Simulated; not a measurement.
# NbCd3: single points about a listed cell

Nothing is relaxed unless a step says so.

Method: DFT PBEsol, scalar-relativistic, plane waves, PAW.

1 further run of the same task is left out (set aside as unsound or not needed).

### 1 The system as given

The structure is cubic, space group Pm-3m (No. 221). Conventional cell: a = 4.215 Å, b = 4.215 Å, c = 4.215 Å, α = 90.00°, β = 90.00°, γ = 90.00°. Nb (site symmetry m-3m) is surrounded by 12 Cd at 2.98 Å. Cd (site symmetry 4/mmm) is surrounded by 4 Nb at 2.98 Å and 8 Cd at 2.98 Å.

As a file:

```cif
data_structure
_symmetry_space_group_name_H-M 'P 1'
_symmetry_Int_Tables_number 1
_cell_length_a 4.2150
_cell_length_b 4.2150
_cell_length_c 4.2150
_cell_angle_alpha 90.000
_cell_angle_beta 90.000
_cell_angle_gamma 90.000
_cell_volume 74.88
loop_
_atom_site_label
_atom_site_type_symbol
_atom_site_fract_x
_atom_site_fract_y
_atom_site_fract_z
_atom_site_occupancy
Nb1 Nb 0.00000 0.00000 0.00000 1
Cd1 Cd 0.00000 0.50000 0.50000 1
Cd2 Cd 0.50000 0.00000 0.50000 1
Cd3 Cd 0.50000 0.50000 0.00000 1
```

The structure comes from the Crystallography Open Database.

### 2 A change within the space group

The change: strain xx, yy, zz, yz, xz, xy = -2.0, -2.0, -2.0, +0.0, +0.0, +0.0 %.

Contents of input.yaml:

```yaml
crystal:
  lattice:
    - [4.12981485, 0.0, 0.0]
    - [0.0, 4.12981485, 0.0]
    - [0.0, 0.0, 4.12981485]
  atoms:
    - { symbol: Nb, position: [0.0, 0.0, 0.0] }
    - { symbol: Cd, position: [0.0, 0.5, 0.5] }
    - { symbol: Cd, position: [0.5, 0.0, 0.5] }
    - { symbol: Cd, position: [0.5, 0.5, 0.0] }
basis:
  ecutwfc: 420
kpoints:
  mp_grid: { grid: [10, 10, 10] }
hamiltonian:
  xc: pbesol
scf:
  occupations: { method: gaussian, width: 0.1 }
output:
  forces: true
  stress: true
  eigenvalues: true
  populations: true
```

Started as:

```console
dft run input.yaml --threads 1 --pin off --max-ram 1331MiB --backend cpu --events-out ev --progress --plain --runs-dir out
```

The program printed:

```text
Warning: RAYON_NUM_THREADS=1 ignored (pool sized by the plan → 1); use --threads N
Engine: dft, x86_64-unknown-linux-gnu
Pseudopotentials: kind: paw
Pseudopotential: Nb, paw, valence charge 13, recommended cutoff 420 eV (normal), Nb.paw
Pseudopotential: Cd, paw, valence charge 20, recommended cutoff 420 eV (normal), Cd.paw
Functional definition: PBEsol
  exchange = pbesol_x
  correlation = pbesol_c
Crystal: 4 atoms, lattice volume = 70.436 Å³
Basis set: ecut = 420 eV, 1357 PW (Γ), exchange–correlation on 60×60×60 points (8 copies of the dense FFT grid, shifted against one another)
Bands: 44, of which v1, the nominal top of the filled ones, is band 37 counted from 1 (36 counted from 0)
Symmetry: 48 space group operations
Space group: Pm-3m (ITA 221), of the structure as read, at distance tolerance 4.1e-5 Å
k-points: 56 of 1000
Non-local potential: Nb, projectors of the file, l = 0: 3, l = 1: 2, l = 2: 2, l = 3: 1
Non-local potential: Cd, projectors of the file, l = 0: 3, l = 1: 2, l = 2: 2, l = 3: 1
PAW form: soft (Blöchl's): semilocal exchange-correlation on the pseudo side does not see the compensation charge
PAW frozen core: Nb, regenerated for the run's functional, and the local potential with it (the file was generated under x = pbe(κ = 0.804, μ = 0.2195149727645171), c = pbe(β = 0.06672455060314922))
PAW frozen core: Cd, regenerated for the run's functional, and the local potential with it (the file was generated under x = pbe(κ = 0.804, μ = 0.2195149727645171), c = pbe(β = 0.06672455060314922))
PAW one-centre angular grid: Nb, 590 points (default); XC on 64 Gauss nodes
PAW one-centre angular grid: Cd, 590 points (default); XC on 64 Gauss nodes
Initial density: superposition of atomic densities (neutral atoms: chi_scale 0, normalization atom), corrected by the library's trained network
Initial wavefunctions: pseudopotential atomic-orbital guess
Functional: x = pbesol(κ = 0.804, μ = 0.12345679012345678), c = pbesol(β = 0.046)
SCF iter   1: F=—  HF=-29047.125850 eV  |F-HF|=—  |Δ(HF+E_count)|=         —  Δρ=9.11e-3  dr2=8.75e-2  ethr=1.77e-3  ⟨swp⟩=6.3  Hψ=8309  notcnv=0
preconditioner: auto → Resta (q_TF=auto, 2.745 Å⁻¹)  ε∞=7.4  [insulator: Δε(μ)=0.109 eV  Ē_g=11.238 eV  σ=0.100 eV  W_gap=0.56  n_scr=26 (ndim 8)  ℏωp=28.3 eV  f_vac=0.000  D(μ)=1.36/eV (n_scr^D=6)  ε∞_Penn≈7.4]
SCF iter   2: F=—  HF=-29047.106713 eV  |F-HF|=—  |Δ(HF+E_count)|=   1.91e-2  Δρ=2.55e-3  dr2=4.88e-3  ethr=1.20e-4  ⟨swp⟩=2.5  Hψ=3775  notcnv=0  defer=4
preconditioner: auto → Kerker (q_TF=auto, 2.745 Å⁻¹)  [metal: Δε(μ)=0.065 eV  Ē_g=11.217 eV  σ=0.100 eV  W_gap=0.33  n_scr=26 (ndim 8)  ℏωp=28.3 eV  f_vac=0.000  D(μ)=1.38/eV (n_scr^D=6)]
SCF iter   3: F=—  HF=-29047.105483 eV  |F-HF|=—  |Δ(HF+E_count)|=   1.23e-3  Δρ=8.98e-4  dr2=5.29e-4  ethr=6.68e-6  ⟨swp⟩=2.0  Hψ=3384  notcnv=0  defer=4
SCF iter   4: F=—  HF=-29047.105340 eV  |F-HF|=—  |Δ(HF+E_count)|=   1.42e-4  Δρ=2.03e-4  dr2=6.62e-5  ethr=7.25e-7  ⟨swp⟩=2.1  Hψ=3566  notcnv=0  defer=4
SCF iter   5: F=—  HF=-29047.105377 eV  |F-HF|=—  |Δ(HF+E_count)|=   3.67e-5  Δρ=9.20e-5  dr2=1.14e-5  ethr=9.07e-8  ⟨swp⟩=2.0  Hψ=3439  notcnv=0  defer=4
SCF iter   6: F=—  HF=-29047.105374 eV  |F-HF|=—  |Δ(HF+E_count)|=   3.01e-6  Δρ=2.93e-5  dr2=5.17e-7  ethr=1.57e-8  ⟨swp⟩=2.0  Hψ=3314  notcnv=0  defer=4
SCF iter   7: F=-29047.105374 eV  HF=-29047.105374 eV  |F-HF|=4.91e-10  |Δ(HF+E_count)|=   8.78e-8  Δρ=3.51e-6  dr2=5.48e-9  ethr=1.37e-10  ⟨swp⟩=8.1  Hψ=9599  notcnv=0
SCF 1 converged in 7 iterations: F = -29047.105374 eV  dr2 = 5.48e-9
SCF converged after 7 iterations
Free energy (F): -29047.105374 eV
Harris-Foulkes:  -29047.105374 eV  (|F-HF|=4.91e-10)
Internal energy: -29047.098516 eV  (E = F + TS)
E sigma→0 (E₀):  -29047.101945 eV
Entropy (-TS):   -0.006858 eV (-1.714 meV/atom)
Fermi energy:    18.072896 eV
--- Per-component energies (eV) ---
  E_band       = -1020.795561
  E_kinetic    = 1914.385676
  E_local      = -8710.423091  (includes V_loc(G=0)·N_el)
  E_nonlocal   = 225.417150
  E_hartree    = 4073.800260
  E_xc         = -706.589693
  E_vxc        = -883.417025  (∫ρ·V_xc dr)
  E_paw        = -15051.579322  (= ΣΔE_a)
  E_vpaw       = -1714.353972  (= ΣTr[D̂ρ^β])
  E_aug_tail   = 0.000045  (compensation charges beyond the density's cutoff)
  E_ewald      = -10793.324130
  E_core_change = 1.214588  (= ΣΔE_core)
  E_smearing   = -0.006858  (= −TS)
  E_closure    = 0.000000  (closes the sum)
  Σ components = -29047.105374   (vs F -29047.105374, Δ=0.00e0)
--- Forces (eV/Å), atoms counted from 1 ---
  atom   1  Nb    -0.00000000     0.00000000     0.00000000
  atom   2  Cd     0.00000000    -0.00000000     0.00000000
  atom   3  Cd     0.00000000    -0.00000000     0.00000000
  atom   4  Cd     0.00000000     0.00000000    -0.00000000
  max |Σ_I F_I| component: 2.01e-28 eV/Å
--- Stress (GPa, compression-positive) ---
        9.709051       0.000000       0.000000
        0.000000       9.709051       0.000000
        0.000000       0.000000       9.709051
  P = ⅓ Tr σ = 9.7091 GPa (97.091 kbar)
--- Band table (eV; the first three rows and the last of 56) ---
  k-point 0: bands = ["-84.3977", "-84.3891", "-84.3891", "-45.5195", "-45.5195", "-45.5195", "-45.4487", "-45.4487", "-45.4487", "-45.4418", "-45.4418", "-45.4418", "-36.5388", "-12.6579", "-12.6579", "-12.6579", "8.1046", "8.3988", "8.3988", "8.3988", "8.6797", "8.6797", "9.0457", "9.5875", "9.5875", "9.5875", "10.0620", "10.0620", "10.4965", "10.6151", "10.6151", "10.6151", "17.2172", "17.2172", "18.2598", "18.2598", "18.2598", "19.5603", "19.5603", "19.5603", "24.0846", "24.6580", "24.6580", "25.8897"]
  k-point 1: bands = ["-84.3975", "-84.3893", "-84.3891", "-45.5189", "-45.5189", "-45.5184", "-45.4489", "-45.4489", "-45.4487", "-45.4430", "-45.4422", "-45.4422", "-36.5387", "-12.6610", "-12.6581", "-12.6581", "8.1486", "8.4155", "8.4377", "8.4377", "8.7045", "8.7230", "9.1461", "9.5693", "9.5973", "9.5973", "10.0325", "10.0639", "10.4679", "10.5427", "10.5427", "10.6152", "16.6068", "17.2195", "18.0943", "18.0943", "18.4798", "19.5490", "19.7966", "19.7966", "24.0491", "24.2379", "25.0607", "25.9890"]
  k-point 2: bands = ["-84.3969", "-84.3898", "-84.3891", "-45.5172", "-45.5172", "-45.5153", "-45.4496", "-45.4496", "-45.4488", "-45.4463", "-45.4432", "-45.4432", "-36.5383", "-12.6692", "-12.6586", "-12.6586", "8.2704", "8.4619", "8.5525", "8.5525", "8.7699", "8.8457", "9.4262", "9.5191", "9.6213", "9.6213", "9.9722", "10.0675", "10.3456", "10.3456", "10.3855", "10.6153", "15.4332", "17.2260", "17.7605", "17.7605", "18.7427", "19.5196", "20.3659", "20.3659", "23.1380", "24.2671", "25.9670", "25.9670"]
  k-point 55: bands = ["-84.3920", "-84.3920", "-84.3920", "-45.5556", "-45.4797", "-45.4797", "-45.4783", "-45.4783", "-45.4783", "-45.4275", "-45.4275", "-45.4275", "-36.5365", "-12.6780", "-12.6780", "-12.6780", "8.5321", "8.5321", "8.5321", "8.5339", "9.1864", "9.1864", "9.1864", "9.6217", "9.6217", "9.6217", "9.8128", "9.8128", "10.4905", "10.4905", "10.4905", "15.4621", "15.7166", "15.7166", "15.7166", "16.8176", "16.8176", "16.8176", "19.7922", "19.7922", "22.3633", "22.8746", "22.8746", "22.8746"]
--- Löwdin populations: 4 sites ---
  site symbol       q [e]
     0     Nb     14.2460
     1     Cd     19.1403
     2     Cd     19.1403
     3     Cd     19.1403
  spilling = 0.018260 (of n_electrons = 73.000000)
```

Run time: 4.6 s. Hardware: 1 thread of an x86-64 CPU, shared host; peak memory 0.44 GiB.

Site by site:

```
atom  Löwdin electrons
 Nb1             14.25
 Cd2             19.14
 Cd3             19.14
 Cd4             19.14
```

The Löwdin counts miss 1.33 of the 73 electrons, which the atomic orbitals do not span, so they are no charges.

### 3 A change within a subgroup

Against the listed cell: strain xx, yy, zz, yz, xz, xy = -2.3, -2.3, -2.3, +4.0, +4.0, -4.0 %; atoms moved by 0.15 Å root mean square, at most 0.16 Å.

Contents of input.yaml:

```yaml
crystal:
  lattice:
    - [4.11910875, -0.1686, 0.1686]
    - [-0.1686, 4.11910875, 0.1686]
    - [0.1686, 0.1686, 4.11910875]
  atoms:
    - { symbol: Nb, position: [0.0181790764, 0.0181790764, -0.0181790764] }
    - { symbol: Cd, position: [-0.0081497612, 0.5198992574, 0.5299285725] }
    - { symbol: Cd, position: [0.4700714275, -0.0081497612, 0.4801007426] }
    - { symbol: Cd, position: [0.5198992574, 0.4700714275, 0.0081497612] }
basis:
  ecutwfc: 420
kpoints:
  mp_grid: { grid: [9, 9, 9] }
hamiltonian:
  xc: pbesol
scf:
  occupations: { method: gaussian, width: 0.1 }
output:
  forces: true
  stress: true
  eigenvalues: true
```

Started as:

```console
dft run input.yaml --threads 1 --pin off --max-ram 1331MiB --backend cpu --events-out ev --progress --plain --runs-dir out
```

The program printed:

```text
Warning: RAYON_NUM_THREADS=1 ignored (pool sized by the plan → 1); use --threads N
[... 7 set-up lines as earlier in the session ...]
Crystal: 4 atoms, lattice volume = 69.528 Å³
Basis set: ecut = 420 eV, 1327 PW (Γ), exchange–correlation on 60×60×60 points (8 copies of the dense FFT grid, shifted against one another)
Bands: 44, of which v1, the nominal top of the filled ones, is band 37 counted from 1 (36 counted from 0)
Symmetry: 3 space group operations
Space group: R3 (ITA 146), of the structure as read, at distance tolerance 4.1e-5 Å
k-points: 125 of 729 (time reversal used)
[... 10 set-up lines as earlier in the session ...]
SCF iter   1: F=—  HF=-29046.200134 eV  |F-HF|=—  |Δ(HF+E_count)|=         —  Δρ=9.20e-3  dr2=7.13e-2  ethr=1.77e-3  ⟨swp⟩=6.1  Hψ=18458  notcnv=0
preconditioner: auto → Kerker (q_TF=auto, 2.751 Å⁻¹)  [metal: Δε(μ)=0.034 eV  Ē_g=11.345 eV  σ=0.100 eV  W_gap=0.19  n_scr=24 (ndim 8)  ℏωp=28.5 eV  f_vac=0.000  D(μ)=1.62/eV (n_scr^D=6)]
SCF iter   2: F=—  HF=-29046.184777 eV  |F-HF|=—  |Δ(HF+E_count)|=   1.54e-2  Δρ=3.49e-3  dr2=1.13e-2  ethr=9.76e-5  ⟨swp⟩=2.4  Hψ=9112  notcnv=0
SCF iter   3: F=—  HF=-29046.181949 eV  |F-HF|=—  |Δ(HF+E_count)|=   2.83e-3  Δρ=8.59e-4  dr2=5.98e-4  ethr=1.55e-5  ⟨swp⟩=2.0  Hψ=7709  notcnv=0
SCF iter   4: F=—  HF=-29046.181832 eV  |F-HF|=—  |Δ(HF+E_count)|=   1.17e-4  Δρ=2.81e-4  dr2=9.34e-5  ethr=8.19e-7  ⟨swp⟩=2.0  Hψ=7753  notcnv=0
SCF iter   5: F=—  HF=-29046.181811 eV  |F-HF|=—  |Δ(HF+E_count)|=   2.09e-5  Δρ=9.71e-5  dr2=1.24e-5  ethr=1.28e-7  ⟨swp⟩=2.8  Hψ=8745  notcnv=0
SCF iter   6: F=—  HF=-29046.181807 eV  |F-HF|=—  |Δ(HF+E_count)|=   3.63e-6  Δρ=2.83e-5  dr2=6.38e-7  ethr=1.70e-8  ⟨swp⟩=2.1  Hψ=7024  notcnv=0
SCF iter   7: F=-29046.181807 eV  HF=-29046.181807 eV  |F-HF|=7.27e-9  |Δ(HF+E_count)|=   1.47e-7  Δρ=5.43e-6  dr2=2.30e-8  ethr=1.37e-10  ⟨swp⟩=8.2  Hψ=21859  notcnv=0
SCF 1 converged in 7 iterations: F = -29046.181807 eV  dr2 = 2.30e-8
SCF converged after 7 iterations
Free energy (F): -29046.181807 eV
Harris-Foulkes:  -29046.181807 eV  (|F-HF|=7.27e-9)
Internal energy: -29046.173542 eV  (E = F + TS)
E sigma→0 (E₀):  -29046.177675 eV
Entropy (-TS):   -0.008265 eV (-2.066 meV/atom)
Fermi energy:    18.459384 eV
--- Per-component energies (eV) ---
  E_band       = -1006.030739
  E_kinetic    = 1918.323401
  E_local      = -8732.263298  (includes V_loc(G=0)·N_el)
  E_nonlocal   = 225.496159
  E_hartree    = 4090.924973
  E_xc         = -707.999273
  E_vxc        = -885.302825  (∫ρ·V_xc dr)
  E_paw        = -15051.492483  (= ΣΔE_a)
  E_vpaw       = -1714.128490  (= ΣTr[D̂ρ^β])
  E_aug_tail   = 0.000042  (compensation charges beyond the density's cutoff)
  E_ewald      = -10790.377651
  E_core_change = 1.214588  (= ΣΔE_core)
  E_smearing   = -0.008265  (= −TS)
  E_closure    = -0.000000  (closes the sum)
  Σ components = -29046.181807   (vs F -29046.181807, Δ=0.00e0)
--- Forces (eV/Å), atoms counted from 1 ---
  atom   1  Nb    -1.39507888    -1.39507888     1.39507888
  atom   2  Cd    -0.02704926    -0.13136308    -1.55350661
  atom   3  Cd     1.55350661    -0.02704926     0.13136308
  atom   4  Cd    -0.13136308     1.55350661     0.02704926
  max |Σ_I F_I| component: 1.54e-5 eV/Å
--- Stress (GPa, compression-positive) ---
       17.267249       7.861259      -7.861260
        7.861260      17.267249      -7.861259
       -7.861259      -7.861260      17.267249
  P = ⅓ Tr σ = 17.2672 GPa (172.672 kbar)
--- Band table (eV; the first three rows and the last of 125) ---
  k-point 0: bands = ["-84.2190", "-84.2056", "-84.2056", "-45.3789", "-45.3789", "-45.2964", "-45.2787", "-45.2698", "-45.2698", "-45.2627", "-45.2424", "-45.2424", "-36.1810", "-12.3489", "-12.3489", "-12.2839", "8.2036", "8.4261", "8.4261", "8.6361", "8.8361", "8.8361", "9.2698", "9.5602", "9.5602", "10.0463", "10.2841", "10.2841", "10.5508", "10.8274", "10.8274", "10.8840", "17.3467", "17.3467", "18.6577", "18.6577", "19.0486", "19.7362", "19.7828", "19.7828", "24.3401", "25.0365", "25.0365", "25.2151"]
  k-point 1: bands = ["-84.2187", "-84.2068", "-84.2047", "-45.3838", "-45.3707", "-45.2959", "-45.2807", "-45.2706", "-45.2696", "-45.2625", "-45.2438", "-45.2425", "-36.1808", "-12.3516", "-12.3493", "-12.2856", "8.2558", "8.4253", "8.5048", "8.6739", "8.8437", "8.9095", "9.3914", "9.5396", "9.5999", "10.0255", "10.2133", "10.3092", "10.5213", "10.7398", "10.7872", "10.8613", "16.6594", "17.4212", "18.3613", "18.6254", "18.9911", "19.7107", "20.0346", "20.2187", "24.1742", "24.6401", "25.4892", "25.6445"]
  k-point 2: bands = ["-84.2178", "-84.2084", "-84.2041", "-45.3861", "-45.3593", "-45.2950", "-45.2863", "-45.2728", "-45.2697", "-45.2615", "-45.2463", "-45.2436", "-36.1802", "-12.3587", "-12.3504", "-12.2895", "8.3962", "8.4858", "8.6609", "8.7874", "8.9184", "9.0577", "9.5035", "9.6523", "9.7292", "9.9524", "10.1391", "10.3087", "10.4229", "10.5342", "10.6438", "10.8437", "15.3859", "17.4224", "17.9653", "18.1552", "19.1962", "19.6745", "20.6102", "21.0264", "23.3095", "24.6309", "25.7648", "25.9687"]
  k-point 124: bands = ["-84.2144", "-84.2113", "-84.2045", "-45.4055", "-45.3342", "-45.3121", "-45.2981", "-45.2755", "-45.2713", "-45.2481", "-45.2443", "-45.2334", "-36.1784", "-12.3715", "-12.3707", "-12.3012", "8.5640", "8.5819", "8.6400", "8.9474", "9.0723", "9.4362", "9.4638", "9.6021", "9.6768", "9.9746", "10.0623", "10.0944", "10.4185", "10.6612", "10.7722", "15.1328", "15.3082", "15.5798", "16.7824", "17.0245", "17.0663", "18.2733", "20.0880", "20.1328", "22.1013", "23.0168", "23.0227", "24.9498"]
```

Wall time 14 s (1 thread of an x86-64 CPU, shared host); peak memory 0.55 GiB.

(Continued in part 2 of 2.)
